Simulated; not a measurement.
# AlH2F: a trial structure relaxed, part 4 of 4

The task: take a trial cell of AlH2F to zero force and stress.

DFT PBE, scalar-relativistic, plane waves, PAW.

## 7. Changed: ecutwfc 40.4 Ry, eigensolver.kind davidson

input.yaml reads:

```yaml
crystal:
  lattice:
    - [2.8302196644, 0.0, 0.0]
    - [-1.4151098322, 2.4510421276, 0.0]
    - [0.0, 0.0, 9.1470366604]
  atoms:
    - { symbol: Al, position: [0.3333333333, 0.6666666667, 0.75] }
    - { symbol: Al, position: [0.6666666667, 0.3333333333, 0.25] }
    - { symbol: H, position: [0.3333333333, 0.6666666667, 0.1311504108] }
    - { symbol: H, position: [0.6666666667, 0.3333333333, 0.6311504108] }
    - { symbol: H, position: [0.6666666667, 0.3333333333, 0.8688495892] }
    - { symbol: H, position: [0.3333333333, 0.6666666667, 0.3688495892] }
    - { symbol: F, position: [0.0, 0.0, 0.0] }
    - { symbol: F, position: [0.0, 0.0, 0.5] }
basis:
  ecutwfc: "40.4 Ry"
kpoints:
  mp_grid: { grid: [18, 18, 4] }
hamiltonian:
  xc: pbe
scf:
  occupations: { method: gaussian, width: 0.1 }
  eigensolver: { kind: davidson }
output:
  forces: true
  eigenvalues: true
  stress: true
```

On the command line:

```bash
$ dft run input.yaml --threads 1 --pin off --max-ram 2560MiB --backend cpu --events-out ev --progress --plain --runs-dir out
```

What it wrote:

```text
Warning: RAYON_NUM_THREADS=1 ignored (pool sized by the plan → 1); use --threads N
Engine: dft, x86_64-unknown-linux-gnu
Pseudopotentials: kind: paw
Pseudopotential: Al, paw, valence charge 3, recommended cutoff 420 eV (normal), Al.paw
Pseudopotential: H, paw, valence charge 1, recommended cutoff 420 eV (normal), H.paw
Pseudopotential: F, paw, valence charge 7, recommended cutoff 420 eV (normal), F.paw
Functional definition: PBE
  parameter kappa = 0.804
  parameter beta = 0.06672455060314922
  exchange = pbe_x(kappa = kappa, mu = beta*pi^2/3)
  correlation = pbe_c(beta = beta)
Crystal: 8 atoms, lattice volume = 63.453 Å³
Basis set: ecut = 549.6700021689576 eV, 1907 PW (Γ), exchange–correlation on 48×48×144 points (8 copies of the dense FFT grid, shifted against one another)
Bands: 20, of which v1, the nominal top of the filled ones, is band 12 counted from 1 (11 counted from 0)
Symmetry: 24 space group operations
Space group: P63/mmc (ITA 194), of the structure as read, at distance tolerance 4.0e-5 Å
k-points: 111 of 1296
Non-local potential: Al, projectors of the file, l = 0: 2, l = 1: 2, l = 2: 1
Non-local potential: H, projectors of the file, l = 0: 2, l = 1: 1
Non-local potential: F, projectors of the file, l = 0: 2, l = 1: 2, l = 2: 1
PAW form: soft (Blöchl's): semilocal exchange-correlation on the pseudo side does not see the compensation charge
PAW one-centre angular grid: Al, 110 points (default); XC on 64 Gauss nodes
PAW one-centre angular grid: H, 110 points (default); XC on 64 Gauss nodes
PAW one-centre angular grid: F, 110 points (default); XC on 64 Gauss nodes
Initial density: superposition of atomic densities (neutral atoms: chi_scale 0, normalization atom), corrected by the library's trained network
Initial wavefunctions: pseudopotential atomic-orbital guess
Functional: x = pbe(κ = 0.804, μ = 0.2195149727645171), c = pbe(β = 0.06672455060314922)
SCF iter   1: F=—  HF=-2749.184743 eV  |F-HF|=—  |Δ(HF+E_count)|=         —  Δρ=2.37e-2  dr2=3.53e-1  ethr=1.77e-3  ⟨swp⟩=7.4  Hψ=10863  notcnv=0
preconditioner: auto → none  [metal: Δε(μ)=0.005 eV  Ē_g=12.790 eV  σ=0.100 eV  W_gap=0.03  n_scr=6 (ndim 8)  ℏωp=22.8 eV  f_vac=0.000  D(μ)=3.85/eV (n_scr^D=50)  sad-step TF]
SCF iter   2: F=—  HF=-2749.146096 eV  |F-HF|=—  |Δ(HF+E_count)|=   3.86e-2  Δρ=1.43e-2  dr2=1.43e-1  ethr=1.47e-3  ⟨swp⟩=2.1  Hψ=4091  notcnv=0  defer=5
iter 3 solved again at ethr=1.67e-6 eV; its pass at ethr=5.97e-4 eV (dr2=4.01e-4 eV) is discarded
SCF iter   3: F=—  HF=-2749.120454 eV  |F-HF|=—  |Δ(HF+E_count)|=   2.56e-2  Δρ=9.57e-4  dr2=2.96e-4  ethr=1.67e-6  ⟨swp⟩=4.2  Hψ=10608  notcnv=0  defer=9
eigensolver tolerance schedule: the retry pair's looser diagonalisation over-reported the residual by 0.36 of it (diagonalisation noise at 0.36 of the residual, at the tolerance the schedule requests for it); recorded, not acted on — ethr = c·dr2/N_el stays at c = 1.0e-1
SCF iter   4: F=—  HF=-2749.120544 eV  |F-HF|=—  |Δ(HF+E_count)|=   9.00e-5  Δρ=2.11e-4  dr2=9.28e-6  ethr=1.23e-6  ⟨swp⟩=2.1  Hψ=3628  notcnv=0  defer=3
SCF iter   5: F=—  HF=-2749.120501 eV  |F-HF|=—  |Δ(HF+E_count)|=   4.27e-5  Δρ=6.68e-5  dr2=1.51e-6  ethr=3.87e-8  ⟨swp⟩=4.0  Hψ=5453  notcnv=0
SCF iter   6: F=—  HF=-2749.120501 eV  |F-HF|=—  |Δ(HF+E_count)|=   3.25e-7  Δρ=1.94e-5  dr2=1.44e-7  ethr=6.31e-9  ⟨swp⟩=2.1  Hψ=3622  notcnv=0  defer=2
SCF iter   7: F=-2749.120501 eV  HF=-2749.120501 eV  |F-HF|=1.36e-8  |Δ(HF+E_count)|=   2.03e-8  Δρ=6.23e-6  dr2=1.77e-8  ethr=5.99e-10  ⟨swp⟩=3.3  Hψ=4647  notcnv=0
the search or the solves at the SCF's close seem to have found levels that the self-consistency loop had missed (the run counts 2). By its estimate they hold under 1e-12 electrons; where the run keeps them, the occupations were computed again with them
SCF 1 converged in 7 iterations: F = -2749.120501 eV  dr2 = 1.77e-8
  Residual-converged pass: ⟨swp⟩=3.0  Hψ=4454  notcnv=0  max |occ|·‖R‖ = 6.6e-6 eV (tolerance 6.7e-6 eV)  dr2=1.85e-8  dr2_onsite=5.59e-10  max |Δocc| = 1.4e-9
SCF converged after 7 iterations
Free energy (F): -2749.120501 eV
Harris-Foulkes:  -2749.120501 eV  (|F-HF|=1.36e-8)
Internal energy: -2749.106246 eV  (E = F + TS)
E sigma→0 (E₀):  -2749.113373 eV
Entropy (-TS):   -0.014255 eV (-1.782 meV/atom)
Fermi energy:    4.873748 eV
--- Per-component energies (eV) ---
  E_band       = -47.828586
  E_kinetic    = 508.247870
  E_local      = -1369.496609  (includes V_loc(G=0)·N_el)
  E_nonlocal   = 171.347569
  E_hartree    = 543.837815
  E_xc         = -272.778039
  E_vxc        = -306.364854  (∫ρ·V_xc dr)
  E_paw        = -1335.392115  (= ΣΔE_a)
  E_vpaw       = -139.243987  (= ΣTr[D̂ρ^β])
  E_aug_tail   = 0.000252  (compensation charges beyond the density's cutoff)
  E_ewald      = -994.872991
  E_smearing   = -0.014255  (= −TS)
  E_closure    = -0.000000  (closes the sum)
  Σ components = -2749.120501   (vs F -2749.120501, Δ=0.00e0)
--- Forces (eV/Å), atoms counted from 1 ---
  atom   1  Al    -0.00000000     0.00000000     0.00000000
  atom   2  Al    -0.00000000    -0.00000000     0.00000000
  atom   3  H      0.00000000     0.00000000     0.00154593
  atom   4  H      0.00000000    -0.00000000     0.00154593
  atom   5  H      0.00000000    -0.00000000    -0.00154593
  atom   6  H     -0.00000000     0.00000000    -0.00154593
  atom   7  F     -0.00000000     0.00000000     0.00000000
  atom   8  F     -0.00000000     0.00000000     0.00000000
  max |Σ_I F_I| component: 1.11e-16 eV/Å
--- Stress (GPa, compression-positive) ---
       -0.001532      -0.000000      -0.000000
        0.000000      -0.001532       0.000000
       -0.000000       0.000000       0.003956
  P = ⅓ Tr σ = 0.0003 GPa (0.003 kbar)
--- Band table (eV; the first three rows and the last of 111) ---
  k-point 0: bands = ["-17.2323", "-17.2068", "-5.8614", "-5.0216", "-1.9283", "0.7320", "2.2706", "2.7544", "2.7544", "2.7615", "2.7615", "5.1947", "9.4971", "11.8247", "16.6704", "17.0095", "17.0095", "17.0554", "17.2344", "17.2344"]
  k-point 1: bands = ["-17.2286", "-17.2105", "-5.7661", "-5.1855", "-1.6097", "0.1115", "2.7555", "2.7555", "2.7605", "2.7605", "2.9164", "4.8163", "9.8576", "11.4647", "16.6654", "16.8002", "17.0403", "17.0403", "17.1992", "17.1992"]
  k-point 2: bands = ["-17.2196", "-17.2196", "-5.5070", "-5.5070", "-0.8361", "-0.8361", "2.7580", "2.7580", "2.7580", "2.7580", "3.9382", "3.9382", "10.6598", "10.6598", "16.6792", "16.6792", "17.1175", "17.1175", "17.1175", "17.1175"]
  k-point 110: bands = ["-16.6373", "-16.6373", "-1.1785", "-1.1785", "0.2289", "0.2289", "0.9336", "0.9336", "1.9544", "1.9544", "4.6655", "4.6655", "5.1198", "5.1198", "6.0842", "6.0842", "10.7743", "10.7743", "14.2440", "14.2440"]
```

Wall time 12 s (1 thread of Intel Xeon Platinum 8259CL at 2.50GHz (Skylake/Cascade Lake), shared host); peak memory 0.43 GiB.

```csv
run,ending,energy change,pressure (GPa),gap (eV),force (eV/Å),cycles,time
step 6,converged,0,0.0,0.00,0.00,-,40 s
variant,converged,-2.2 meV/atom,0.0,0.00,0.00,7,12 s
```

Changing the cutoff and solver moves the energy by -2.2 meV/atom. More plane waves (549.67 against 420 eV) lower the energy, so the reference carries about that much basis error.

## 8. Summary of results

This closing draws on all 4 parts. Changes of volume or cell count from the first structure of part 1.

| quantity | value |
| --- | --- |
| symmetry at the end (tolerance 0.05 Å) | space group P6_3/mmc (No. 194) |
| conventional cell | a = 2.830 Å, b = 2.830 Å, c = 9.147 Å, α = 90.00°, β = 90.00°, γ = 120.00° |
| volume | 7.93 Å³/atom |
| energy over the elements (uncorrected; H, N, O, F and Cl as molecules) | +0.07 eV/atom |
| gap on the mesh | none (metal) |

**Reading.** The space group P6_3/mmc (No. 194) is kept, and the volume per atom shrinks by 23.6 % from the first guess. With a positive formation energy it can't be a ground state. No finished test with a distortion of lower symmetry is shown, so the end may be a saddle point. A spin-polarised run here lost its starting moments, which speaks against magnetism, though one start doesn't rule it out. Other magnetic orders were not searched.
